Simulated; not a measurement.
**C₃H₃BF₂O₂: inputs that go wrong**

3 inputs were typed for C₃H₃BF₂O₂. Each is run as it stands; the log then has to tell whether the result can be used.

The runs use an electronic-structure code, Gaussian basis; the settings change from run to run.

## 1. The molecule

An earlier PBE0-D4 in a triple-zeta def2 set relaxation fixed the geometry.

SMILES `F[B-]1(F)OC=CC=[O+]1`, 11 atoms, charge 0, spin multiplicity 1.

Atoms are counted from 1 here; the program's logs count them from 0.

Bond lengths: F1–B2 1.354 Å, B2–F3 1.353 Å, B2–O4 1.523 Å, B2–O8 1.523 Å, O4–C5 1.269 Å, C5–C6 1.383 Å, C5–H9 1.090 Å, C6–C7 1.383 Å, C6–H10 1.079 Å, C7–O8 1.269 Å, C7–H11 1.090 Å. Angles: F1–B2–F3 115.8°, F1–B2–O4 108.0°, F1–B2–O8 108.0°, F3–B2–O4 108.1°, F3–B2–O8 108.1°, O4–B2–O8 108.6°, B2–O4–C5 123.1°, O4–C5–C6 124.0°, O4–C5–H9 115.0°, C6–C5–H9 121.0°, C5–C6–C7 117.2°, C5–C6–H10 121.4°, C7–C6–H10 121.4°, C6–C7–O8 124.0°, C6–C7–H11 121.0°, O8–C7–H11 115.0°, B2–O8–C7 123.1°.

Coordinates:

| atom | x (Å) | y (Å) | z (Å) |
| --- | --- | --- | --- |
| F1 | -0.66431 | -2.26900 | 0.84902 |
| B2 | 0.24249 | -1.26354 | 0.83492 |
| F3 | 1.34548 | -1.45367 | 1.59535 |
| O4 | -0.45132 | 0.00329 | 1.31689 |
| C5 | -0.63312 | 1.01866 | 0.57784 |
| C6 | -0.21092 | 1.10293 | -0.73679 |
| C7 | 0.45778 | 0.00926 | -1.25670 |
| O8 | 0.69139 | -1.05416 | -0.60493 |
| H9 | -1.15494 | 1.84880 | 1.05508 |
| H10 | -0.38655 | 1.98773 | -1.32808 |
| H11 | 0.82942 | 0.01269 | -2.28191 |

## 2. Attempt 1

The input, in.yaml:

```yaml
crystal:
  periodic: [false, false, false]
  atoms:
    - {symbol: F, position_ang: [-0.697528, -2.382446, 0.891469]}
    - {symbol: B, position_ang: [0.254619, -1.326716, 0.876670]}
    - {symbol: F, position_ang: [1.412758, -1.526355, 1.675120]}
    - {symbol: O, position_ang: [-0.473884, 0.003457, 1.382734]}
    - {symbol: C, position_ang: [-0.664780, 1.069599, 0.606730]}
    - {symbol: C, position_ang: [-0.221468, 1.158077, -0.773630]}
    - {symbol: C, position_ang: [0.480673, 0.009721, -1.319537]}
    - {symbol: O, position_ang: [0.725960, -1.106871, -0.635173]}
    - {symbol: H, position_ang: [-1.212684, 1.941239, 1.107837]}
    - {symbol: H, position_ang: [-0.405883, 2.087120, -1.394482]}
    - {symbol: H, position_ang: [0.870887, 0.013327, -2.396001]}
basis:
  gaussian: {orbitals: aug-cc-pVDZ}
hamiltonian: {xc: {name: HF}, dispersion: rvv10}
accuracy: high
```

Launch:

```
dft run in.yaml --threads 4 --pin off --events-out ev --progress --plain --max-ram 11315MiB
```

The program printed:

```text
Error: inconsistent input (hamiltonian.dispersion, hamiltonian.xc): `dispersion: rvv10` has no transferable b for PBE exchange — Sabatini et al. (2013) fitted b=6.3 to rPW86, and the PBE refits of Peng & Perdew (2017) are task-dependent (b=6.6 S22 / b=10.0 layered). Use `xc: {exchange: rpw86, correlation: pbe}` for the original rVV10 or `xc: r2scan` for the r²SCAN+rVV10 pairing
```

Wall time 0.05 s (4 threads of Arm Neoverse V2, shared host).

What is wrong: The program refused the input. The dispersion term doesn't go with the functional. Its coordinates are also moved off the relaxed structure (shortest distance 1.13 Å, against 1.08 Å), and have to be restored too. To mend it, leave the dispersion key out, or pick one that has parameters for this functional.

## 3. Attempt 2

The input, in.yaml:

```yaml
crystal:
  periodic: [false, false, false]
  atoms:
    - {symbol: F, position_ang: [-0.664312, -2.268996, 0.849018]}
    - {symbol: B, position_ang: [0.242495, -1.263539, 0.834924]}
    - {symbol: F, position_ang: [1.345484, -1.453672, 1.595353]}
    - {symbol: O, position_ang: [-0.451318, 0.003292, 1.316889]}
    - {symbol: C, position_ang: [-0.633124, 1.018665, 0.577838]}
    - {symbol: C, position_ang: [-0.210922, 1.102930, -0.736791]}
    - {symbol: C, position_ang: [0.457784, 0.009258, -1.256702]}
    - {symbol: O, position_ang: [0.691390, -1.054163, -0.604927]}
    - {symbol: H, position_ang: [-1.154938, 1.848799, 1.055083]}
    - {symbol: H, position_ang: [-0.386555, 1.987734, -1.328078]}
    - {symbol: H, position_ang: [0.829416, 0.012692, -2.281906]}
basis:
  gaussian: {orbitals: cc-pVTZ, fitting: {mean_field: def2-universal-jkfit}}
total_charge: -1
magnetization: {spin_polarized: true, initial_magnetization: 1}
hamiltonian: {xc: {name: HF}}
correlation: {method: mp2, frozen_orbitals: {F: 9}}
accuracy: high
output: {forces: true}
```

The command is unchanged.

The program printed:

```text
Functional definition: HF
  name "HF"
  cite "Fock, Z. Phys. 61, 126 (1930) doi:10.1007/BF01340294"
  parent pbe
  exchange = exact_x
  correlation = 0
Error: "frozen_orbitals" has no count for B
```

Run time: 0.05 s. Hardware: 4 threads of Arm Neoverse V2, shared host.

What is wrong: The program refused the input. Frozen orbitals are typed for one element alone, and the program wants a count for each. It also asks for charge -1 and multiplicity 2, another species or state than the molecule above. Fix: leave frozen_orbitals out, or give every element a count that its core really has, and set charge and spin to those of the species named.

## 4. Attempt 3

The input, in.yaml:

```yaml
crystal:
  periodic: [false, false, false]
  atoms:
    - {symbol: F, position_ang: [-0.664312, -2.268996, 0.849018]}
    - {symbol: B, position_ang: [0.242495, -1.263539, 0.834924]}
    - {symbol: F, position_ang: [1.345484, -1.453672, 1.595353]}
    - {symbol: O, position_ang: [-0.451318, 0.003292, 1.316889]}
    - {symbol: C, position_ang: [-0.633124, 1.018665, 0.577838]}
    - {symbol: C, position_ang: [-0.210922, 1.102930, -0.736791]}
    - {symbol: C, position_ang: [0.457784, 0.009258, -1.256702]}
    - {symbol: O, position_ang: [0.691390, -1.054163, -0.604927]}
    - {symbol: H, position_ang: [-1.154938, 1.848799, 1.055083]}
    - {symbol: H, position_ang: [-0.386555, 1.987734, -1.328078]}
    - {symbol: H, position_ang: [0.829416, 0.012692, -2.281906]}
basis:
  gaussian: {orbitals: "6-31++G**", final_grid: {core_spheres: 1, valence_spheres: 1, degree: 3}}
hamiltonian: {xc: {name: r2SCAN}}
```

Launched as before.

The program printed, shortened:

```text
Functional definition: r2SCAN
  name "r2SCAN"
  cite "Furness, Kaplan, Ning, Perdew & Sun, J. Phys. Chem. Lett. 11, 8208 (2020) doi:10.1021/acs.jpclett.0c02405"
  cite "Furness, Kaplan, Ning, Perdew & Sun, J. Phys. Chem. Lett. 11, 9248 (2020) doi:10.1021/acs.jpclett.0c03077"
  parent r2scan
[...]
1541 factors; their error is unknown
[...]
a density is far from that of the atoms, so the factors are made again for it
2014 factors; integrals over basis functions are off by at most 2.7e-4 eV
[...]
mean field -13396.99644298 eV, -492.3305384693 hartree, gradient 1.3e-5 eV, S^2 0.000000; 9 other end points of the search recorded, 0 dependent functions left out
reference -13396.99644300 eV, -492.3305384698 hartree; 30, 30 occupied and 140, 140 virtual orbitals, 2014 factors
Total energy: -13396.99644300 eV, -492.3305384698 hartree
```

Run time: 27 s. Hardware: 4 threads of Arm Neoverse V2, shared host; peak memory 0.47 GiB.

What is wrong: The run converged, but a converged run isn't a right one. The integration grid is far too coarse. Its energy carries the error of the grid. Cure: drop final_grid and take the default grid.

## 5. Summary

| attempt | level | ended | cause | time |
| --- | --- | --- | --- | --- |
| 1 | HF/aug-cc-pVDZ | refused | the dispersion term doesn't go with the functional | 0.05 s |
| 2 | MP2/cc-pVTZ | refused | frozen orbitals are typed for one element alone, and the program wants a count for each | 0.05 s |
| 3 | r2SCAN/6-31++G** | converged | the integration grid is far too coarse | 27 s |

In words: 2 refused, 1 converged. A refusal costs next to no computing time. The dangerous case is the input that converges on a wrong geometry, charge, spin, basis or grid: often only a look at the input shows it.
